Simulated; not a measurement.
# 2 structures of YSn3: ranking of polymorphs by energy, by script

Wanted for 2 structures of YSn3: a ranking of polymorphs by energy.

Computed with the Python package of the program. Level of theory: DFT PBEsol, plane waves, PAW.

### Step 1. Starting point

YSn3 Pm-3m: The structure is cubic, space group Pm-3m (No. 221). The conventional cell has a = 4.666 Å, b = 4.666 Å, c = 4.666 Å, α = 90.00°, β = 90.00°, γ = 90.00°. Y (site symmetry m-3m) has 12 Sn at 3.30 Å as nearest neighbours. Sn (site symmetry 4/mmm) has 4 Y at 3.30 Å and 8 Sn at 3.30 Å as nearest neighbours.

YSn3 Fm-3m: The structure is cubic, space group Fm-3m (No. 225). The conventional cell has a = 7.642 Å, b = 7.642 Å, c = 7.642 Å, α = 90.00°, β = 90.00°, γ = 90.00°. Y (site symmetry m-3m) is surrounded by 8 Sn at 3.31 Å. Sn (site symmetry m-3m) is surrounded by 8 Sn at 3.31 Å. Sn (site symmetry -43m) has 4 Y at 3.31 Å and 4 Sn at 3.31 Å as nearest neighbours.

The script holds or builds the structure itself.

### Step 2. The code

ysn3_polymorphs.py

```python
"""Polymorphs of YSn3, after relaxing atoms and volume at fixed cell shape."""

import warnings

import dft
import numpy as np
import spglib
from tabulate import tabulate

PHASES = {
    "Pm-3m": (
        [[4.666, 0.0, 0.0], [0.0, 4.666, 0.0], [0.0, 0.0, 4.666]],
        [
            ("Y", [0.0, 0.0, 0.0]),
            ("Sn", [0.0, 0.5, 0.5]),
            ("Sn", [0.5, 0.0, 0.5]),
            ("Sn", [0.5, 0.5, 0.0]),
        ],
    ),
    "Fm-3m": (
        [[0.0, 3.820788, 3.820788], [3.820788, 0.0, 3.820788], [3.820788, 3.820788, 0.0]],
        [
            ("Y", [0.0, 0.0, 0.0]),
            ("Sn", [0.5, 0.5, 0.5]),
            ("Sn", [0.25, 0.25, 0.25]),
            ("Sn", [0.75, 0.75, 0.75]),
        ],
    ),
}


def build(vectors, sites):
    crystal = dft.Crystal(lattice=dft.Lattice.of(vectors))
    for symbol, position in sites:
        crystal = crystal.atom(symbol, position)
    return crystal


def run_phase(name, crystal):
    calc = (
        crystal.calculation()
        .mixing("anderson", ndim=8, beta=0.2)
        .functional("pbesol")
        .scf(extra_bands=12)
        .basis(520)
        .kpoints(spacing=0.39)
        .occupations("fermi_dirac", width=0.1)
        .stress()
        .band_table()
    )
    calc = calc.relax(force_tolerance=0.01, fix_cell=["shape"])
    return calc.run()


def volume_per_atom(outcome):
    return abs(np.linalg.det(outcome.lattice.cell_ang)) / len(outcome.lattice.sites)


def space_group(outcome):
    sites = outcome.report["lattice"]["sites"]
    kinds = sorted({site["symbol"] for site in sites})
    cell = (outcome.lattice.cell_ang, [site["position_frac"] for site in sites], [kinds.index(site["symbol"]) for site in sites])
    return spglib.get_spacegroup(cell, symprec=0.01)


def pressure_gpa(outcome):
    return float(np.trace(outcome.report["stress_gpa"]) / 3)

warnings.simplefilter("ignore", dft.DeckWarning)

phases = {name: build(*cell) for name, cell in PHASES.items()}

done = {}
for name, crystal in phases.items():
    try:
        done[name] = run_phase(name, crystal)
    except dft.NonConvergedError as error:
        print(name, "did not converge:", str(error)[:120])

energy = {name: o.report["energy_sigma0_ev"] / len(o.lattice.sites) for name, o in done.items()}
lowest = min(energy.values())
rows = [(name, len(o.lattice.sites), 1000 * (energy[name] - lowest), volume_per_atom(o), space_group(o), pressure_gpa(o)) for name, o in done.items()]
rows.sort(key=lambda row: row[2])
print(tabulate(rows, headers=["phase", "atoms", "dE (meV/atom)", "V (A^3/atom)", "space group", "P (GPa)"], floatfmt=".4f", tablefmt="plain"))
print("order:", " < ".join(row[0] for row in rows))
```

### Step 3. What the engine is handed

The engine receives this input (first run):

```yaml
crystal:
  lattice:
    - [4.666, 0.0, 0.0]
    - [0.0, 4.666, 0.0]
    - [0.0, 0.0, 4.666]
  atoms:
    - { symbol: "Y", position: [0.0, 0.0, 0.0] }
    - { symbol: Sn, position: [0.0, 0.5, 0.5] }
    - { symbol: Sn, position: [0.5, 0.0, 0.5] }
    - { symbol: Sn, position: [0.5, 0.5, 0.0] }
basis:
  ecutwfc: 520.0
kpoints:
  mp_grid:
    kspacing: 0.39
hamiltonian:
  xc: pbesol
scf:
  n_extra_bands: 12
  mixing:
    algorithm: anderson
    beta: 0.2
    ndim: 8
  occupations:
    method: fermi_dirac
    width: 0.1
relax:
  f_tol: 0.01
  cell:
    fix: [shape]
output:
  stress: true
  eigenvalues: true
```

### Step 4. Running it

Run with:

```
> python ysn3_polymorphs.py
```

The program printed:

```text
phase      atoms    dE (meV/atom)    V (A^3/atom)  space group      P (GPa)
Pm-3m          4           0.0000         24.9230  Pm-3m (221)      -0.0202
Fm-3m          4         256.9390         26.7606  Fm-3m (225)      -0.0010
order: Pm-3m < Fm-3m
```

It took 31 s on 1 thread of Arm Neoverse V1, shared host; peak memory 0.52 GiB.

### Step 5. Inputs of later runs

The engine's inputs for the other runs:

Run 2, against run 1:

```diff
@@ -3,3 +3,3 @@
-    - [4.666, 0.0, 0.0]
-    - [0.0, 4.666, 0.0]
-    - [0.0, 0.0, 4.666]
+    - [0.0, 3.820788, 3.820788]
+    - [3.820788, 0.0, 3.820788]
+    - [3.820788, 3.820788, 0.0]
@@ -8,3 +8,3 @@
-    - { symbol: Sn, position: [0.0, 0.5, 0.5] }
-    - { symbol: Sn, position: [0.5, 0.0, 0.5] }
-    - { symbol: Sn, position: [0.5, 0.5, 0.0] }
+    - { symbol: Sn, position: [0.5, 0.5, 0.5] }
+    - { symbol: Sn, position: [0.25, 0.25, 0.25] }
+    - { symbol: Sn, position: [0.75, 0.75, 0.75] }
```

Lines on the test bed's own set-up are left out of the output.

### Step 6. Run by run

The 2 runs, in the order started:

```tsv
run	space group at the end	energy from run 1 (meV/atom)	final volume (Å³/atom)	pressure (GPa)	SCF cycles in all	CPU time (s)
1	Pm-3m	0.00	24.92	-0.02	29	15
2	Fm-3m	256.94	26.76	0.00	32	15
```

Energies are extrapolated to zero smearing width, as in the script. 

### Step 7. The relaxation of run 1, step by step

Relaxation path:

| step | E - E(step 1) (eV/cell) | largest force component (eV/Å) | pressure (GPa) | volume (Å³) |
| --- | --- | --- | --- | --- |
| 1 | 0.0000 | 0.0000 | -1.12 | 101.59 |
| 2 | -0.0053 | 0.0000 | 0.58 | 98.74 |
| 3 | -0.0069 | 0.0000 | -0.02 | 99.69 |
| 4 | -0.0069 | 0.0000 | -0.02 | 99.69 |

Step 1 is the start. Step 4 repeats the geometry before it on a plane-wave basis chosen anew for that cell, so its energy need not be comparable with the rows above.

|  | before | after | change |
| --- | --- | --- | --- |
| a (Å) | 4.666 | 4.637 | -0.6 % |
| b (Å) | 4.666 | 4.637 | -0.6 % |
| c (Å) | 4.666 | 4.637 | -0.6 % |
| volume (Å³/atom) | 25.40 | 24.92 | -1.9 % |
| shortest distance (Å) | 3.299 | 3.279 | -0.6 % |
| space group (0.01 Å) | Pm-3m | Pm-3m | same |

The run keeps the 48 symmetry operations of the start, so it could not have lowered the symmetry.

### Step 8. How the relaxation of run 2 went

The steps of the relaxation:

```
step  E - E(step 1) (eV/cell)  largest force component (eV/Å)  pressure (GPa)  volume (Å³)
   1                   0.0000                          0.0000           -2.18       111.55
   2                  -0.0277                          0.0000            0.86       105.49
   3                  -0.0318                          0.0000           -0.05       107.14
   4                  -0.0318                          0.0000            0.00       107.04
   5                  -0.0318                          0.0000            0.00       107.04
```

Step 1 is the start. Step 5 repeats the geometry before it on a plane-wave basis chosen anew for that cell, so its energy need not be comparable with the rows above.

Lengths and angles in the start's conventional setting:

|  | before | after | change |
| --- | --- | --- | --- |
| a (Å) | 7.642 | 7.537 | -1.4 % |
| b (Å) | 7.642 | 7.537 | -1.4 % |
| c (Å) | 7.642 | 7.537 | -1.4 % |
| volume (Å³/atom) | 27.89 | 26.76 | -4.0 % |
| shortest distance (Å) | 3.309 | 3.264 | -1.4 % |
| space group (0.01 Å) | Fm-3m | Fm-3m | same |

Forces and stress were held to the start's 48 operations: a distortion of lower symmetry was not tested.

### Step 9. What came out

| quantity | value |
| --- | --- |
| runs compared | 2 |
| lowest | run 1 (Pm-3m) |
| next above it by | 256.9 meV/atom |
| moves of the relaxation of run 1 | 2 |
| energy gained in run 1 (ahead of the last change of basis) | 1.7 meV/atom |
| last largest force component of run 1 | 0.0000 eV/Å |
| relaxed conventional cell of run 1 | a = 4.637 Å, b = 4.637 Å, c = 4.637 Å, α = 90.00°, β = 90.00°, γ = 90.00° |
| space group at the end of run 1 | Pm-3m |
| moves of the relaxation of run 2 | 3 |
| energy gained in run 2 (ahead of the last change of basis) | 8.0 meV/atom |
| last largest force component of run 2 | 0.0000 eV/Å |
| relaxed conventional cell of run 2 | a = 7.537 Å, b = 7.537 Å, c = 7.537 Å, α = 90.00°, β = 90.00°, γ = 90.00° |
| space group at the end of run 2 | Fm-3m |

By space group at the end of each run: Pm-3m (+0 meV an atom, 24.9 Å³) and Fm-3m (+257 meV an atom, 26.8 Å³). In run 1, over 2 moves the cell shrank by 1.9 % in volume, and the space group stayed Pm-3m. In run 2, the volume shrank by 4.0 % over 3 moves, and the space group stayed Fm-3m. The run is spin-unpolarised. For the metals among these cells the mesh is coarse, so their volumes and pressures are rough. Atoms and volume are relaxed with the cell's shape held, which in cells of lower than cubic symmetry can hide stresses and shift volumes. Pressure is positive in compression. The ranking holds among these structures alone, at zero temperature; the ground state may be another structure. Differences under about 40 meV an atom lie within the error of mesh and functional.
